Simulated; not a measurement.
# MgO: properties of a relaxed candidate, part 2 of 3

Aim: for this structure of MgO, see whether it has a gap, which orbitals make up the states near it and how charge is shared, tighten the relaxation, test it by its phonons and get its elastic tensor.

DFT PBE, scalar-relativistic, plane waves, PAW.

## Step 3: Tight relaxation for the response runs, on the response runs' mesh and smearing

Contents of input.yaml:

```yaml
crystal:
  lattice:
    - [2.981992037, 0.0, 0.0]
    - [-1.4909960185, 2.5824808579, 0.0]
    - [0.0, 0.0, 10.0777084887]
  atoms:
    - { symbol: Mg, position: [0.6666666667, 0.3333333333, 0.8780532827] }
    - { symbol: Mg, position: [0.3333333333, 0.6666666667, 0.1219467173] }
    - { symbol: Mg, position: [0.3333333333, 0.6666666667, 0.3780532827] }
    - { symbol: Mg, position: [0.6666666667, 0.3333333333, 0.6219467173] }
    - { symbol: O, position: [0.0, 0.0, 0.0] }
    - { symbol: O, position: [0.0, 0.0, 0.5] }
    - { symbol: O, position: [0.6666666667, 0.3333333333, 0.25] }
    - { symbol: O, position: [0.3333333333, 0.6666666667, 0.75] }
basis:
  ecutwfc: 420
kpoints:
  mp_grid: { grid: [12, 12, 4] }
hamiltonian:
  xc: pbe
scf:
  occupations: { method: fixed }
output:
  forces: true
  stress: true
  eigenvalues: true
relax:
  adjacent_minimum: "off"
  f_tol: 0.001
  max_steps: 60
  cell: { stress_tol: 0.01 }
```

Run with:

```sh
> dft run input.yaml --threads 1 --pin off --max-ram 2560MiB --backend cpu --events-out ev --progress --plain --runs-dir out
```

The program printed:

```text
Warning: RAYON_NUM_THREADS=1 ignored (pool sized by the plan → 1); use --threads N
Engine: dft, aarch64-unknown-linux-gnu
Pseudopotentials: kind: paw
Pseudopotential: Mg, paw, valence charge 10, recommended cutoff 420 eV (normal), Mg.paw
Pseudopotential: O, paw, valence charge 6, recommended cutoff 420 eV (normal), O.paw
Functional definition: PBE
  parameter kappa = 0.804
  parameter beta = 0.06672455060314922
  exchange = pbe_x(kappa = kappa, mu = beta*pi^2/3)
  correlation = pbe_c(beta = beta)
Crystal: 8 atoms, lattice volume = 77.608 Å³
Basis set: ecut = 420 eV, 1497 PW (Γ), exchange–correlation on 40×40×144 points (8 copies of the dense FFT grid, shifted against one another)
Bands: 40, of which v1, the nominal top of the filled ones, is band 32 counted from 1 (31 counted from 0)
Symmetry: 24 space group operations
Space group: P63/mmc (ITA 194), of the structure as read, at distance tolerance 4.3e-5 Å
k-points: 57 of 576
Non-local potential: Mg, projectors of the file, l = 0: 3, l = 1: 2, l = 2: 1
Non-local potential: O, projectors of the file, l = 0: 2, l = 1: 2, l = 2: 1
PAW form: soft (Blöchl's): semilocal exchange-correlation on the pseudo side does not see the compensation charge
PAW one-centre angular grid: Mg, 110 points (default); XC on 64 Gauss nodes
PAW one-centre angular grid: O, 110 points (default); XC on 64 Gauss nodes
Initial density: superposition of atomic densities (neutral atoms: chi_scale 0, normalization atom), corrected by the library's trained network
Initial wavefunctions: pseudopotential atomic-orbital guess
Functional: x = pbe(κ = 0.804, μ = 0.2195149727645171), c = pbe(β = 0.06672455060314922)
SCF iter   1: F=—  HF=-9975.950026 eV  |F-HF|=—  |Δ(HF+E_count)|=         —  Δρ=1.12e-3  dr2=5.44e-4  ethr=1.77e-3  ⟨swp⟩=4.8  Hψ=8354  notcnv=0  defer=327
preconditioner: auto → Resta (q_TF=auto, 2.642 Å⁻¹)  ε∞=3.3  [insulator: Δε(μ)=4.158 eV  Ē_g=15.574 eV  n_scr=26 (ndim 8)  ℏωp=23.8 eV  f_vac=0.000  ε∞_Penn≈3.3]
SCF iter   2: F=—  HF=-9975.949868 eV  |F-HF|=—  |Δ(HF+E_count)|=   1.58e-4  Δρ=4.85e-4  dr2=7.06e-5  ethr=8.50e-7  ⟨swp⟩=2.1  Hψ=4662  notcnv=0  defer=342
SCF iter   3: F=—  HF=-9975.949949 eV  |F-HF|=—  |Δ(HF+E_count)|=   8.06e-5  Δρ=2.38e-4  dr2=2.02e-5  ethr=1.10e-7  ⟨swp⟩=2.0  Hψ=2658  notcnv=0  defer=321
SCF iter   4: F=—  HF=-9975.949996 eV  |F-HF|=—  |Δ(HF+E_count)|=   4.72e-5  Δρ=5.03e-5  dr2=2.04e-6  ethr=3.16e-8  ⟨swp⟩=2.1  Hψ=3088  notcnv=0  defer=340
SCF iter   5: F=—  HF=-9975.949995 eV  |F-HF|=—  |Δ(HF+E_count)|=   3.62e-7  Δρ=1.98e-5  dr2=1.80e-7  ethr=3.19e-9  ⟨swp⟩=2.0  Hψ=2930  notcnv=0  defer=342
SCF iter   6: F=-9975.949996 eV  HF=-9975.949996 eV  |F-HF|=9.82e-9  |Δ(HF+E_count)|=   2.52e-7  Δρ=4.86e-6  dr2=1.33e-8  ethr=1.56e-10  ⟨swp⟩=9.7  Hψ=11502  notcnv=0
SCF 1 converged in 6 iterations: F = -9975.949996 eV  dr2 = 1.33e-8
relax step   1: F+E_penalty+E_count = -9975.94999563 eV  Δ(F+E_penalty+E_count) = +0.000e0 eV  max|allowed force component| = 3.998e-4 eV/Å  Δτ_max = 0.0000 Å  P = +0.021 GPa  Ω = 77.608 Å³  (6 SCF iters, dr2 threshold 1.00e-7 eV, accepted)
Crystal: 8 atoms, lattice volume = 77.612 Å³
Initial density: handed on by an earlier stage of this run
Initial wavefunctions: those handed on with the density
iter 1 solved again at ethr=1.44e-10 eV; its pass at ethr=3.10e-3 eV (dr2=9.25e-8 eV) is discarded
SCF iter   1: F=—  HF=-9975.950042 eV  |F-HF|=—  |Δ(HF+E_count)|=         —  Δρ=1.36e-5  dr2=8.91e-8  ethr=1.44e-10  ⟨swp⟩=2.0  Hψ=8622  notcnv=0
preconditioner: auto → Resta (q_TF=auto, 2.642 Å⁻¹)  ε∞=3.3  [insulator: Δε(μ)=4.166 eV  Ē_g=15.574 eV  n_scr=26 (ndim 8)  ℏωp=23.8 eV  f_vac=0.000  ε∞_Penn≈3.3]
SCF iter   2: F=—  HF=-9975.949981 eV  |F-HF|=—  |Δ(HF+E_count)|=   6.08e-5  Δρ=5.69e-6  dr2=1.40e-8  ethr=1.39e-10  ⟨swp⟩=2.0  Hψ=3925  notcnv=0
SCF iter   3: F=—  HF=-9975.949981 eV  |F-HF|=—  |Δ(HF+E_count)|=   1.94e-9  Δρ=2.86e-6  dr2=4.70e-9  ethr=7.10e-12  ⟨swp⟩=6.0  Hψ=8958  notcnv=0
SCF iter   4: F=-9975.949981 eV  HF=-9975.949981 eV  |F-HF|=8.00e-11  |Δ(HF+E_count)|=   1.45e-9  Δρ=6.17e-7  dr2=3.07e-10  ethr=7.10e-12  ⟨swp⟩=4.0  Hψ=6779  notcnv=0
SCF 2 converged in 4 iterations: F = -9975.949981 eV  dr2 = 3.07e-10
relax step   2: F+E_penalty+E_count = -9975.94998126 eV  Δ(F+E_penalty+E_count) = +1.437e-5 eV  max|allowed force component| = 1.190e-4 eV/Å  Δτ_max = 0.0000 Å  P = +0.013 GPa  Ω = 77.612 Å³  energy of the carried Pulay correction = -1.516e-5 eV  (4 SCF iters, dr2 threshold 4.55e-9 eV, accepted)
Crystal: 8 atoms, lattice volume = 77.618 Å³
iter 1 solved again at ethr=9.05e-11 eV; its pass at ethr=3.10e-3 eV (dr2=5.79e-8 eV) is discarded
SCF iter   1: F=—  HF=-9975.950018 eV  |F-HF|=—  |Δ(HF+E_count)|=         —  Δρ=9.36e-6  dr2=4.85e-8  ethr=9.05e-11  ⟨swp⟩=2.0  Hψ=8621  notcnv=0
preconditioner: auto → Resta (q_TF=auto, 2.642 Å⁻¹)  ε∞=3.3  [insulator: Δε(μ)=4.165 eV  Ē_g=15.573 eV  n_scr=26 (ndim 8)  ℏωp=23.8 eV  f_vac=0.000  ε∞_Penn≈3.3]
SCF iter   2: F=—  HF=-9975.949957 eV  |F-HF|=—  |Δ(HF+E_count)|=   6.07e-5  Δρ=3.22e-6  dr2=5.17e-9  ethr=7.58e-11  ⟨swp⟩=2.0  Hψ=3925  notcnv=0
SCF iter   3: F=—  HF=-9975.949957 eV  |F-HF|=—  |Δ(HF+E_count)|=  1.16e-10  Δρ=1.78e-6  dr2=1.88e-9  ethr=1.11e-12  ⟨swp⟩=5.8  Hψ=9545  notcnv=0
SCF iter   4: F=-9975.949957 eV  HF=-9975.949957 eV  |F-HF|=3.64e-12  |Δ(HF+E_count)|=  7.82e-10  Δρ=4.53e-7  dr2=1.45e-10  ethr=1.11e-12  ⟨swp⟩=4.0  Hψ=7455  notcnv=0
SCF 3 converged in 4 iterations: F = -9975.949957 eV  dr2 = 1.45e-10
relax step   3: F+E_penalty+E_count = -9975.94995748 eV  Δ(F+E_penalty+E_count) = +2.378e-5 eV  max|allowed force component| = 1.544e-4 eV/Å  Δτ_max = 0.0000 Å  P = -0.000 GPa  Ω = 77.618 Å³  energy of the carried Pulay correction = -3.927e-5 eV  (4 SCF iters, dr2 threshold 7.10e-10 eV, accepted)
Initial wavefunctions: pseudopotential atomic-orbital guess (no wavefunctions were taken with the density)
iter 1 solved again at ethr=1.06e-8 eV; its pass at ethr=3.10e-3 eV (dr2=6.80e-6 eV) is discarded
SCF iter   1: F=—  HF=-9975.950026 eV  |F-HF|=—  |Δ(HF+E_count)|=         —  Δρ=1.76e-6  dr2=6.82e-10  ethr=1.06e-8  ⟨swp⟩=3.1  Hψ=14755  notcnv=0  defer=340
preconditioner: auto → Resta (q_TF=auto, 2.642 Å⁻¹)  ε∞=3.3  [insulator: Δε(μ)=4.165 eV  Ē_g=15.575 eV  n_scr=26 (ndim 8)  ℏωp=23.8 eV  f_vac=0.000  ε∞_Penn≈3.3]
SCF iter   2: F=—  HF=-9975.949966 eV  |F-HF|=—  |Δ(HF+E_count)|=   6.02e-5  Δρ=1.06e-6  dr2=3.50e-10  ethr=1.07e-12  ⟨swp⟩=3.0  Hψ=5546  notcnv=0  defer=313
SCF iter   3: F=—  HF=-9975.949966 eV  |F-HF|=—  |Δ(HF+E_count)|=  8.55e-11  Δρ=6.37e-7  dr2=1.01e-10  ethr=1.00e-12  ⟨swp⟩=1.4  Hψ=2201  notcnv=0  defer=313
SCF iter   4: F=—  HF=-9975.949966 eV  |F-HF|=—  |Δ(HF+E_count)|=  1.44e-10  Δρ=2.15e-7  dr2=1.40e-11  ethr=1.00e-12  ⟨swp⟩=1.0  Hψ=2101  notcnv=0  defer=313
SCF iter   5: F=-9975.949966 eV  HF=-9975.949966 eV  |F-HF|=0.00e0  |Δ(HF+E_count)|=  2.55e-11  Δρ=6.64e-8  dr2=1.60e-12  ethr=1.00e-12  ⟨swp⟩=9.8  Hψ=12983  notcnv=0
SCF 4 converged in 5 iterations: F = -9975.949966 eV  dr2 = 1.60e-12
relax step   4: F+E_penalty+E_count = -9975.94996622 eV  Δ(F+E_penalty+E_count) = -8.736e-6 eV  max|allowed force component| = 1.555e-4 eV/Å  Δτ_max = 0.0000 Å  P = +0.001 GPa  Ω = 77.618 Å³  stress off target by 1.60e-3 GPa  SCF on the basis re-selected at this cell (its energy is not comparable with the rows above)  (5 SCF iters)
basis re-selected at this cell: Δ(F+E_penalty+E_count) = -8.736e-6 eV, ΔP = +0.001 GPa vs the last step (what re-selecting the basis moved, of the pressure what is left beyond the Pulay correction that the steps carried, after the strain that the cell walked since its last selection, with what the two solves' SCF thresholds leave and, on support functions, any second-order correction that the steps lacked; it is no measure of the basis error at this ecutwfc). This SCF's stress stands 1.60e-3 GPa from its target on what of the cell is left free (relax.cell.stress_tol is 1.00e-2 GPa) and its largest allowed force component is 1.56e-4 eV/Å (relax.f_tol is 1.00e-3 eV/Å): within both
SCF converged after 5 iterations
Free energy (F): -9975.949966 eV
Harris-Foulkes:  -9975.949966 eV  (|F-HF|=0.00e0)
Internal energy: -9975.949966 eV  (E = F + TS)
E sigma→0 (E₀):  -9975.949966 eV
Fermi energy:    7.874735 eV
--- Per-component energies (eV) ---
  E_band       = -1204.399167
  E_kinetic    = 1019.211057
  E_local      = -6534.958755  (includes V_loc(G=0)·N_el)
  E_nonlocal   = 571.077527
  E_hartree    = 2264.575541
  E_xc         = -419.875923
  E_vxc        = -537.971459  (∫ρ·V_xc dr)
  E_paw        = -1800.361969  (= ΣΔE_a)
  E_vpaw       = -250.918500  (= ΣTr[D̂ρ^β])
  E_aug_tail   = 0.009857  (compensation charges beyond the density's cutoff)
  E_ewald      = -5075.627302
  E_smearing   = -0.000000  (= −TS)
  E_closure    = 0.000000  (closes the sum)
  Σ components = -9975.949966   (vs F -9975.949966, Δ=0.00e0)
--- Forces (eV/Å), atoms counted from 1 ---
  atom   1  Mg    -0.00000000    -0.00000000     0.00015552
  atom   2  Mg    -0.00000000     0.00000000    -0.00015552
  atom   3  Mg    -0.00000000     0.00000000     0.00015552
  atom   4  Mg     0.00000000    -0.00000000    -0.00015552
  atom   5  O     -0.00000000    -0.00000000     0.00000000
  atom   6  O      0.00000000    -0.00000000     0.00000000
  atom   7  O      0.00000000     0.00000000     0.00000000
  atom   8  O     -0.00000000    -0.00000000     0.00000000
  max |Σ_I F_I| component: 1.16e-17 eV/Å
--- Stress (GPa, compression-positive) ---
        0.000468       0.000000       0.000000
        0.000000       0.000468       0.000000
        0.000000       0.000000       0.001605
  P = ⅓ Tr σ = 0.0008 GPa (0.008 kbar)
--- Band table (eV; the first three rows and the last of 57) ---
  k-point 0: bands = ["-64.8500", "-64.8462", "-64.8415", "-64.8376", "-31.6779", "-31.6381", "-31.5965", "-31.5763", "-31.5763", "-31.5724", "-31.5724", "-31.5682", "-31.5682", "-31.5642", "-31.5642", "-31.5562", "-9.4507", "-9.1275", "-8.6036", "-8.1946", "3.1105", "4.7831", "5.1028", "7.0738", "7.0738", "7.1733", "7.1733", "7.5043", "7.7580", "7.7580", "7.8747", "7.8747", "12.0400", "14.3314", "14.5634", "15.5762", "19.5282", "19.5488", "20.0250", "21.7514"]
  k-point 1: bands = ["-64.8496", "-64.8470", "-64.8406", "-64.8380", "-31.6739", "-31.6475", "-31.5871", "-31.5759", "-31.5759", "-31.5733", "-31.5733", "-31.5672", "-31.5672", "-31.5646", "-31.5646", "-31.5603", "-9.4172", "-9.1993", "-8.5195", "-8.2409", "3.2406", "4.1916", "5.7770", "7.0866", "7.0866", "7.1564", "7.1564", "7.2351", "7.7775", "7.7775", "7.8596", "7.8596", "12.3056", "13.7097", "15.0254", "15.5331", "19.4511", "19.4889", "20.3376", "21.4966"]
  k-point 2: bands = ["-64.8485", "-64.8485", "-64.8391", "-64.8391", "-31.6627", "-31.6627", "-31.5748", "-31.5748", "-31.5748", "-31.5748", "-31.5717", "-31.5717", "-31.5657", "-31.5657", "-31.5657", "-31.5657", "-9.3238", "-9.3238", "-8.3649", "-8.3649", "3.6157", "3.6157", "6.5809", "6.5809", "7.1197", "7.1197", "7.1197", "7.1197", "7.8209", "7.8209", "7.8209", "7.8209", "12.9452", "12.9452", "15.3717", "15.3717", "19.4255", "19.4255", "20.9247", "20.9247"]
  k-point 56: bands = ["-64.8418", "-64.8418", "-64.8334", "-64.8334", "-31.6449", "-31.6449", "-31.6211", "-31.6211", "-31.6196", "-31.6196", "-31.6034", "-31.6034", "-31.6027", "-31.6027", "-31.5636", "-31.5636", "-8.2158", "-8.2158", "-7.6917", "-7.6917", "4.1697", "4.1697", "4.6627", "4.6627", "4.7648", "4.7648", "5.3290", "5.3290", "6.4195", "6.4195", "6.6247", "6.6247", "17.5503", "17.5503", "18.1028", "18.1028", "19.1989", "19.1989", "19.6345", "19.6345"]
--- Relaxed structure (3 steps of the walk, 3 accepted, 1 SCFs on fresh bases) ---
  F+E_penalty+E_count = -9975.94996622 eV   max|allowed force component| = 1.555e-4 eV/Å   (the final SCF, on the basis selected at the relaxed cell)
  cell:  # Å, volume = 77.6183 Å³
    - [2.982045563803082, 0.0, 0.0]
    - [-1.491022781901541, 2.5825272134961583, 0.0]
    - [0.0, 0.0, 10.078715186550005]
  atoms:
    - { symbol: Mg, position: [0.6666666666666666, 0.33333333333333337, 0.878052869955155] }
    - { symbol: Mg, position: [0.33333333333333337, 0.6666666666666667, 0.12194713004484517] }
    - { symbol: Mg, position: [0.33333333333333337, 0.6666666666666667, 0.3780528699551548] }
    - { symbol: Mg, position: [0.6666666666666666, 0.33333333333333337, 0.6219471300448451] }
    - { symbol: O, position: [3.5165070637088486e-35, -2.706805377268314e-36, -2.101253842091372e-23] }
    - { symbol: O, position: [3.5400861616848483e-35, -3.580751508045522e-36, 0.49999999999999994] }
    - { symbol: O, position: [0.6666666666666666, 0.33333333333333337, 0.24999999999999997] }
    - { symbol: O, position: [0.33333333333333337, 0.6666666666666667, 0.75] }
```

It took 58 s on 1 thread of Arm Neoverse N1, shared host; peak memory 0.39 GiB.

The steps of the relaxation:

| step | energy from step 1 (eV/cell) | largest force component (eV/Å) | pressure (GPa) | volume (Å³) |
| --- | --- | --- | --- | --- |
| 1 | 0.0000 | 0.0004 | 0.02 | 77.61 |
| 2 | 0.0000 | 0.0001 | 0.01 | 77.61 |
| 3 | 0.0000 | 0.0002 | 0.00 | 77.62 |
| 4 | 0.0000 | 0.0002 | 0.00 | 77.62 |

Step 1 is the start. Step 4 repeats the geometry before it on a plane-wave basis chosen anew for that cell, so its energy need not be comparable with the rows above.

|  | before | after | change |
| --- | --- | --- | --- |
| a (Å) | 2.982 | 2.982 | 0.0 % |
| b (Å) | 2.982 | 2.982 | 0.0 % |
| c (Å) | 10.078 | 10.079 | 0.0 % |
| volume (Å³/atom) | 9.70 | 9.70 | 0.0 % |
| shortest distance (Å) | 2.115 | 2.115 | 0.0 % |
| space group (0.01 Å) | P6_3/mmc | P6_3/mmc | same |

The run keeps the 24 symmetry operations of the start, so it could not have lowered the symmetry.

## Step 4: Phonon dispersion

Contents of input.yaml:

```yaml
crystal:
  lattice:
    - [2.9820455638, 0.0, 0.0]
    - [-1.4910227819, 2.5825272135, 0.0]
    - [0.0, 0.0, 10.0787151866]
  atoms:
    - { symbol: Mg, position: [0.6666666667, 0.3333333333, 0.87805287] }
    - { symbol: Mg, position: [0.3333333333, 0.6666666667, 0.12194713] }
    - { symbol: Mg, position: [0.3333333333, 0.6666666667, 0.37805287] }
    - { symbol: Mg, position: [0.6666666667, 0.3333333333, 0.62194713] }
    - { symbol: O, position: [0.0, 0.0, 0.0] }
    - { symbol: O, position: [0.0, 0.0, 0.5] }
    - { symbol: O, position: [0.6666666667, 0.3333333333, 0.25] }
    - { symbol: O, position: [0.3333333333, 0.6666666667, 0.75] }
basis:
  ecutwfc: 420
kpoints:
  mp_grid: { grid: [12, 12, 4] }
hamiltonian:
  xc: pbe
scf:
  occupations: { method: fixed }
output:
  eigenvalues: true
phonons:
  method: dfpt
  dielectric: true
  rigid_motions: translations
  eigenvectors: true
  qmesh: [3, 3, 1]
  temperatures: { t_max: 1000, t_step: 100 }
  qpath:
    path:
      - [[0.0, 0.0, 0.0], [0.5, 0.0, 0.0], [0.33333333, 0.33333333, 0.0], [0.0, 0.0, 0.0], [0.0, 0.0, 0.5], [0.5, 0.0, 0.5], [0.33333333, 0.33333333, 0.5], [0.0, 0.0, 0.5]]
      - [[0.5, 0.0, 0.5], [0.5, 0.0, 0.0]]
      - [[0.33333333, 0.33333333, 0.5], [0.33333333, 0.33333333, 0.0]]
    npoints: 8
```

Run with:

```sh
> dft run input.yaml --threads 1 --pin off --max-ram 2560MiB --backend cpu --events-out ev --progress --plain --runs-dir out
```

The program printed:

```text
Warning: phonons: the dynamical matrix that this run interpolates holds no multipole term above the dipole-dipole one, and a site of this crystal is no centre of inversion, so its interpolated transverse optical and acoustic branches and sound speeds can stay off near Gamma, and the density of states and the thermodynamics with them. What a run solves at a wave vector of phonons.qpoints, Gamma apart, where the deck admits one, is free of this, and under fd what a larger phonons.supercell samples
Warning: RAYON_NUM_THREADS=1 ignored (pool sized by the plan → 1); use --threads N
Engine: dft, aarch64-unknown-linux-gnu
Pseudopotentials: kind: paw
Pseudopotential: Mg, paw, valence charge 10, recommended cutoff 420 eV (normal), Mg.paw
Pseudopotential: O, paw, valence charge 6, recommended cutoff 420 eV (normal), O.paw
Functional definition: PBE
  parameter kappa = 0.804
  parameter beta = 0.06672455060314922
  exchange = pbe_x(kappa = kappa, mu = beta*pi^2/3)
  correlation = pbe_c(beta = beta)
Crystal: 8 atoms, lattice volume = 77.618 Å³
Basis set: ecut = 420 eV, 1497 PW (Γ), exchange–correlation on 40×40×144 points (8 copies of the dense FFT grid, shifted against one another)
Bands: 40, of which v1, the nominal top of the filled ones, is band 32 counted from 1 (31 counted from 0)
Symmetry: 24 space group operations
k-points: 164 of 576 (irreducible under 2 space group operations, time reversal used)
Non-local potential: Mg, projectors of the file, l = 0: 3, l = 1: 2, l = 2: 1
Non-local potential: O, projectors of the file, l = 0: 2, l = 1: 2, l = 2: 1
PAW form: soft (Blöchl's): semilocal exchange-correlation on the pseudo side does not see the compensation charge
PAW one-centre angular grid: Mg, 110 points (default); XC on 64 Gauss nodes
PAW one-centre angular grid: O, 110 points (default); XC on 64 Gauss nodes
Initial density: superposition of atomic densities (neutral atoms: chi_scale 0, normalization atom), corrected by the library's trained network
Initial wavefunctions: pseudopotential atomic-orbital guess
Functional: x = pbe(κ = 0.804, μ = 0.2195149727645171), c = pbe(β = 0.06672455060314922)
SCF iter   1: F=—  HF=-9975.949960 eV  |F-HF|=—  |Δ(HF+E_count)|=         —  Δρ=1.11e-3  dr2=5.40e-4  ethr=1.77e-3  ⟨swp⟩=4.8  Hψ=23878  notcnv=0  defer=940
preconditioner: auto → Resta (q_TF=auto, 2.642 Å⁻¹)  ε∞=3.3  [insulator: Δε(μ)=4.156 eV  Ē_g=15.572 eV  n_scr=26 (ndim 8)  ℏωp=23.8 eV  f_vac=0.000  ε∞_Penn≈3.3]
SCF iter   2: F=—  HF=-9975.949778 eV  |F-HF|=—  |Δ(HF+E_count)|=   1.82e-4  Δρ=4.84e-4  dr2=6.98e-5  ethr=8.44e-7  ⟨swp⟩=2.1  Hψ=13364  notcnv=0  defer=984
SCF iter   3: F=—  HF=-9975.949918 eV  |F-HF|=—  |Δ(HF+E_count)|=   1.40e-4  Δρ=2.39e-4  dr2=2.03e-5  ethr=1.09e-7  ⟨swp⟩=2.0  Hψ=7690  notcnv=0  defer=921
SCF iter   4: F=—  HF=-9975.949967 eV  |F-HF|=—  |Δ(HF+E_count)|=   4.91e-5  Δρ=5.20e-5  dr2=2.13e-6  ethr=3.17e-8  ⟨swp⟩=2.0  Hψ=8750  notcnv=0  defer=732
SCF iter   5: F=—  HF=-9975.949966 eV  |F-HF|=—  |Δ(HF+E_count)|=   1.46e-6  Δρ=1.96e-5  dr2=1.78e-7  ethr=3.32e-9  ⟨swp⟩=2.0  Hψ=8507  notcnv=0  defer=499
SCF iter   6: F=—  HF=-9975.949966 eV  |F-HF|=—  |Δ(HF+E_count)|=   2.42e-7  Δρ=4.92e-6  dr2=1.40e-8  ethr=2.79e-10  ⟨swp⟩=2.0  Hψ=10162  notcnv=0  defer=499
SCF iter   7: F=—  HF=-9975.949966 eV  |F-HF|=—  |Δ(HF+E_count)|=   3.51e-9  Δρ=8.39e-7  dr2=5.99e-10  ethr=2.19e-11  ⟨swp⟩=3.0  Hψ=11311  notcnv=0  defer=499
SCF iter   8: F=—  HF=-9975.949966 eV  |F-HF|=—  |Δ(HF+E_count)|=  4.18e-11  Δρ=4.33e-7  dr2=1.23e-10  ethr=1.00e-12  ⟨swp⟩=11.7  Hψ=41283  notcnv=0
SCF iter   9: F=-9975.949966 eV  HF=-9975.949966 eV  |F-HF|=3.64e-12  |Δ(HF+E_count)|=  1.64e-11  Δρ=4.89e-8  dr2=1.81e-12  ethr=1.00e-12  ⟨swp⟩=5.3  Hψ=25745  notcnv=0
SCF 1 converged in 9 iterations: F = -9975.949966 eV  dr2 = 1.81e-12
DFPT response loops at Γ: preconditioner auto → Resta (q_TF=auto, 2.642 Å⁻¹)  ε∞=3.8 (no band partly filled); β = 1.00, the filter's whole step (`scf.mixing.beta` (0.50) is not read by the response loops at its default; to damp them type it under 1.00, their step now; it binds the ground state too); Broyden in place of MSR1
NSCF: frozen V_eff on 57 k-points
NSCF: frozen V_eff on 624 k-points
DFPT response loops at q = (0, 0.3333333333333333, 0) (fractional): mixed as the last ones told, above
phonons.qmesh, q = [0.0000, 0.3333, 0.0000]: its response loops start from zero, take more passes and end by a threshold: the memory limit or budget leaves too little room for the subspace of the ground state's own states beside the solves, or none could be made (phonons.method)
```

It took 27 min on 1 thread of Arm Neoverse N1, shared host.

Time ran out before the run ended; nothing from it is used below.

(Continued in part 3 of 3.)
